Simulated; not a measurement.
# AsH3O (singlet): one geometry, many settings at a displaced geometry (v2), part 2 of 2

Gaussian basis; the settings change from run to run. Earlier steps stand in the parts before.

### 7 HF/cc-pVDZ

The input, in.yaml:

```yaml
crystal:
  periodic: [false, false, false]
  atoms:
    - {symbol: O, position_ang: [0.133651, 0.163701, 1.457591]}
    - {symbol: As, position_ang: [-0.031223, -0.048868, -0.318978]}
    - {symbol: H, position_ang: [0.045397, -0.732000, 1.863426]}
    - {symbol: H, position_ang: [1.220857, 0.892533, -0.593653]}
    - {symbol: H, position_ang: [-1.066906, 0.873397, -0.696536]}
basis:
  gaussian: {orbitals: cc-pVDZ, fitting: {mean_field: def2-universal-jkfit}}
magnetization: {spin_polarized: true, initial_magnetization: 0}
hamiltonian: {xc: hf, pseudopotentials: {relativity: none}}
scf: {lower_state_search: full}
output: {orbitals: {seedname: orbitals}}
```

Launch:

```bash
$ dft run in.yaml --threads 1 --pin off --events-out ev --progress --plain --max-ram 2393MiB
```

What it wrote:

```text
Functional definition: HF
  name "HF"
  cite "Fock, Z. Phys. 61, 126 (1930) doi:10.1007/BF01340294"
  parent pbe
  exchange = exact_x
  correlation = 0
397 factors; integrals over basis functions are off by at most 4.2e-1 eV
mean field evaluation 1: about -62877.0250 eV, gradient 2.1e1 eV
mean field evaluation 2: about -62878.1595 eV, gradient 1.4e1 eV
mean field evaluation 4: about -62878.8848 eV, gradient 2.7e-1 eV
mean field -62878.88585601 eV, -2310.7564343688 hartree, gradient 2.7e-5 eV, S^2 0.000000; 0 other end points of the search recorded, 0 dependent functions left out
reference -62878.88585601 eV, -2310.7564343688 hartree; 22, 22 occupied and 34, 34 virtual orbitals, 397 factors
Total energy: -62878.88585601 eV, -2310.7564343688 hartree
```

It took 1 s on 1 thread of AMD EPYC, shared host.

From the report: ⟨S²⟩ of the determinant 0.000 (pure singlet: 0.00).

### 8 CASSCF(6,7)/STO-3G

The input, in.yaml:

```yaml
crystal:
  periodic: [false, false, false]
  atoms:
    - {symbol: O, position_ang: [0.133651, 0.163701, 1.457591]}
    - {symbol: As, position_ang: [-0.031223, -0.048868, -0.318978]}
    - {symbol: H, position_ang: [0.045397, -0.732000, 1.863426]}
    - {symbol: H, position_ang: [1.220857, 0.892533, -0.593653]}
    - {symbol: H, position_ang: [-1.066906, 0.873397, -0.696536]}
basis:
  gaussian: {orbitals: STO-3G, point_charges: [{charge: -0.50, position_ang: [4.972, -0.591, -0.302]}]}
hamiltonian: {pseudopotentials: {relativity: scalar}}
correlation: {active_space: {window: {electrons: 6, orbitals: 7}}}
```

Same command.

What it wrote:

```text
Functional definition: HF
  name "HF"
  cite "Fock, Z. Phys. 61, 126 (1930) doi:10.1007/BF01340294"
  parent pbe
  exchange = exact_x
  correlation = 0
292 factors; integrals over basis functions are off by at most 3.2e-5 eV
mean field evaluation 1: about -62693.8331 eV, gradient 1.7e1 eV
mean field evaluation 2: about -62693.8702 eV, gradient 1.7e1 eV
mean field evaluation 4: about -62694.9536 eV, gradient 8.6e-1 eV
mean field evaluation 8: about -62694.9579 eV, gradient 2.6e-6 eV
mean field -62694.95787378 eV, -2303.9972056928 hartree, gradient 2.0e-6 eV, S^2 0.000000; 0 other end points of the search recorded, 0 dependent functions left out
reference -62694.95787378 eV, -2303.9972056928 hartree; 22, 22 occupied and 4, 4 virtual orbitals, 292 factors
state -62696.92955283 eV, -2304.0696635612 hartree
Total energy: -62696.92955283 eV, -2304.0696635612 hartree
Relativity: scalar
```

Run time: 5.5 s. Hardware: 1 thread of AMD EPYC, shared host.

From the report: 1,225 determinants; active occupations 1.97, 1.96, 1.96, 0.04, 0.04, 0.03, 0.00.

### 9 BCCD on RHF/def2-SVP

Changes to in.yaml since step 8:

```diff
@@ -9,4 +9,6 @@
 basis:
-  gaussian: {orbitals: STO-3G, point_charges: [{charge: -0.50, position_ang: [4.972, -0.591, -0.302]}]}
-hamiltonian: {pseudopotentials: {relativity: scalar}}
-correlation: {active_space: {window: {electrons: 6, orbitals: 7}}}
+  gaussian: {orbitals: def2-SVP}
+magnetization: {spin_polarized: false}
+correlation: {method: bccd, electrons: valence}
+scf: {lower_state_search: off}
+output: {forces: true}
```

Same command.

What it wrote:

```text
Functional definition: HF
  name "HF"
  cite "Fock, Z. Phys. 61, 126 (1930) doi:10.1007/BF01340294"
  parent pbe
  exchange = exact_x
  correlation = 0
these checks for a lower state are left out or cut short: starts, cluster_reference, orbital_swaps, neighbouring_geometries, increment
600 factors; integrals over basis functions are off by at most 1.1e-3 eV
mean field evaluation 1: about -62868.4604 eV, gradient 3.0e1 eV
mean field evaluation 2: about -62868.4795 eV, gradient 3.0e1 eV
mean field evaluation 4: about -62870.3637 eV, gradient 2.2e0 eV
mean field evaluation 8: about -62870.3851 eV, gradient 8.3e-5 eV
mean field -62870.38514277 eV, -2310.4440389193 hartree, gradient 2.7e-6 eV, S^2 0.000000; 0 other end points of the search recorded, 0 dependent functions left out
10 core orbitals not correlated: weight in the atoms' cores, before any rotation towards them, 1.000 or more for the frozen orbitals, at most 0.000 for the correlated occupied ones
reference -62870.38514277 eV, -2310.4440389193 hartree; 12, 12 occupied and 39, 39 virtual orbitals, 600 factors
second order -11.73697721 eV of doubles, -0.00000000 eV of singles
cycle   1  -11.74655434 eV  change   -9.6e-3 eV  update   8.2e-2
cycle   2  -12.08251887 eV  change   -3.4e-1 eV  update   2.6e-2
cycle   3  -12.15242617 eV  change   -7.0e-2 eV  update   1.4e-2
cycle   4  -12.14117235 eV  change    1.1e-2 eV  update   3.7e-3
cycle   5  -12.14054260 eV  change    6.3e-4 eV  update   1.6e-3
cycle   6  -12.14044235 eV  change    1.0e-4 eV  update   5.0e-4
cycle   7  -12.14027534 eV  change    1.7e-4 eV  update   1.8e-4
cycle   8  -12.14015771 eV  change    1.2e-4 eV  update   5.5e-5
cycle   9  -12.14018607 eV  change   -2.8e-5 eV  update   2.0e-5
cycle  10  -12.14019185 eV  change   -5.8e-6 eV  update   7.0e-6
the calculation of the forces begins
Total energy: -62882.52533463 eV, -2310.8901827410 hartree
Atom 0 at     0.133651     0.163701     1.457591 Å, force    -0.500277    -0.912844     0.835462 eV/Å
Atom 1 at    -0.031223    -0.048868    -0.318978 Å, force     2.772689    -1.203130    -0.148937 eV/Å
Atom 2 at     0.045397    -0.732000     1.863426 Å, force     0.051386     1.095068    -0.490691 eV/Å
Atom 3 at     1.220857     0.892533    -0.593653 Å, force    -1.196730    -0.517350    -0.142218 eV/Å
Atom 4 at    -1.066906     0.873397    -0.696536 Å, force    -1.127068     1.538256    -0.053617 eV/Å
Dipole moment:    -0.104014    -0.199854    -0.108704 e Å
Checks for a lower state left out: starts, cluster_reference, orbital_swaps, neighbouring_geometries, increment
```

It took 11 s on 1 thread of AMD EPYC, shared host.

From the report: correlation -12.1402 eV; largest double amplitude 0.05.

### 10 BCCD(T) on RHF/cc-pVDZ

Changes to in.yaml since step 9:

```diff
@@ -9,6 +9,5 @@
 basis:
-  gaussian: {orbitals: def2-SVP}
+  gaussian: {orbitals: cc-pVDZ}
 magnetization: {spin_polarized: false}
-correlation: {method: bccd, electrons: valence}
+correlation: {method: bccd_t, electrons: outside_noble_gas}
 scf: {lower_state_search: off}
-output: {forces: true}
```

Launched as before.

What it wrote:

```text
Functional definition: HF
  name "HF"
  cite "Fock, Z. Phys. 61, 126 (1930) doi:10.1007/BF01340294"
  parent pbe
  exchange = exact_x
  correlation = 0
these checks for a lower state are left out or cut short: stability, starts, cluster_reference, orbital_swaps, neighbouring_geometries, increment
585 factors; integrals over basis functions are off by at most 1.2e-3 eV
mean field evaluation 1: about -62876.9987 eV, gradient 3.0e1 eV
mean field evaluation 2: about -62877.0207 eV, gradient 3.0e1 eV
mean field evaluation 4: about -62878.8680 eV, gradient 2.1e0 eV
mean field evaluation 8: about -62878.8879 eV, gradient 7.3e-5 eV
mean field -62878.88789294 eV, -2310.7565092245 hartree, gradient 1.4e-6 eV, S^2 0.000000; 0 other end points of the search recorded, 0 dependent functions left out
15 core orbitals not correlated: weight in the atoms' cores, before any rotation towards them, 0.999 or more for the frozen orbitals, at most 0.001 for the correlated occupied ones
reference -62878.88789294 eV, -2310.7565092245 hartree; 7, 7 occupied and 34, 34 virtual orbitals, 585 factors
second order -8.35105772 eV of doubles, -0.00000000 eV of singles
cycle   1  -8.72705345 eV  change   -3.8e-1 eV  update   7.5e-2
cycle   2  -8.97676149 eV  change   -2.5e-1 eV  update   2.5e-2
cycle   3  -9.04391330 eV  change   -6.7e-2 eV  update   1.4e-2
cycle   4  -9.03829205 eV  change    5.6e-3 eV  update   3.5e-3
cycle   5  -9.03685482 eV  change    1.4e-3 eV  update   1.5e-3
cycle   6  -9.03685977 eV  change   -5.0e-6 eV  update   4.8e-4
cycle   7  -9.03661362 eV  change    2.5e-4 eV  update   1.5e-4
cycle   8  -9.03655256 eV  change    6.1e-5 eV  update   5.2e-5
cycle   9  -9.03657690 eV  change   -2.4e-5 eV  update   1.7e-5
cycle  10  -9.03657451 eV  change    2.4e-6 eV  update   6.6e-6
perturbative correction -0.22471665 eV, -0.0082581846 hartree
Total energy: -62888.14918410 eV, -2311.0968553971 hartree
Checks for a lower state left out: stability, starts, cluster_reference, orbital_swaps, neighbouring_geometries, increment
```

It took 2.6 s on 1 thread of AMD EPYC, shared host.

From the report: correlation -9.2613 eV; largest double amplitude 0.05.

### 11 The runs in one table

Where basis and cores are those of an earlier RCCSDT(Q)/cc-pVDZ run (-62888.1890 eV), and the state is the same kind, the miss against it is given.

| level | correlated | functions | energy (eV) | from RCCSDT(Q) (meV) | time |
| --- | --- | --- | --- | --- | --- |
| CCSD(T)/6-31G (on r2SCAN orbitals) | outside noble gas | 44 | -62874.4388 |  | 4.4 s |
| MP2 on RHF/cc-pVDZ (relativity set) | outside noble gas | 56 | -63416.5553 |  | 1.6 s |
| CCSD/cc-pVDZ (beside a point charge, on PBE0 orbitals) | outside noble gas | 56 | -62887.7557 |  | 7 s |
| CASSCF(6,4)/6-31G* (mean of several states) |  | 56 | -62867.8602 |  | 9.5 s |
| BCCD(T) on RHF/6-31G* | outside noble gas | 56 | -62879.8810 |  | 6.5 s |
| HF/cc-pVDZ |  | 56 | -62878.8859 |  | 1 s |
| CASSCF(6,7)/STO-3G (beside a point charge, relativity set) |  | 26 | -62696.9296 |  | 5.5 s |
| BCCD on RHF/def2-SVP | valence | 61 | -62882.5253 |  | 11 s |
| BCCD(T) on RHF/cc-pVDZ | outside noble gas | 56 | -62888.1492 | 39.8 | 2.6 s |

### 12 Summary of results

What follows sums up all 2 parts.

| quantity | value |
| --- | --- |
| runs | 9 |
| quickest | HF/cc-pVDZ, 1 s |
| slowest | BCCD on RHF/def2-SVP, 11 s |

What this shows: Total energies in different bases, with other cores or another treatment of relativity can't be set against each other. BCCD on RHF/def2-SVP took 10 times as long as HF/cc-pVDZ; the jobs differ in more than the method.
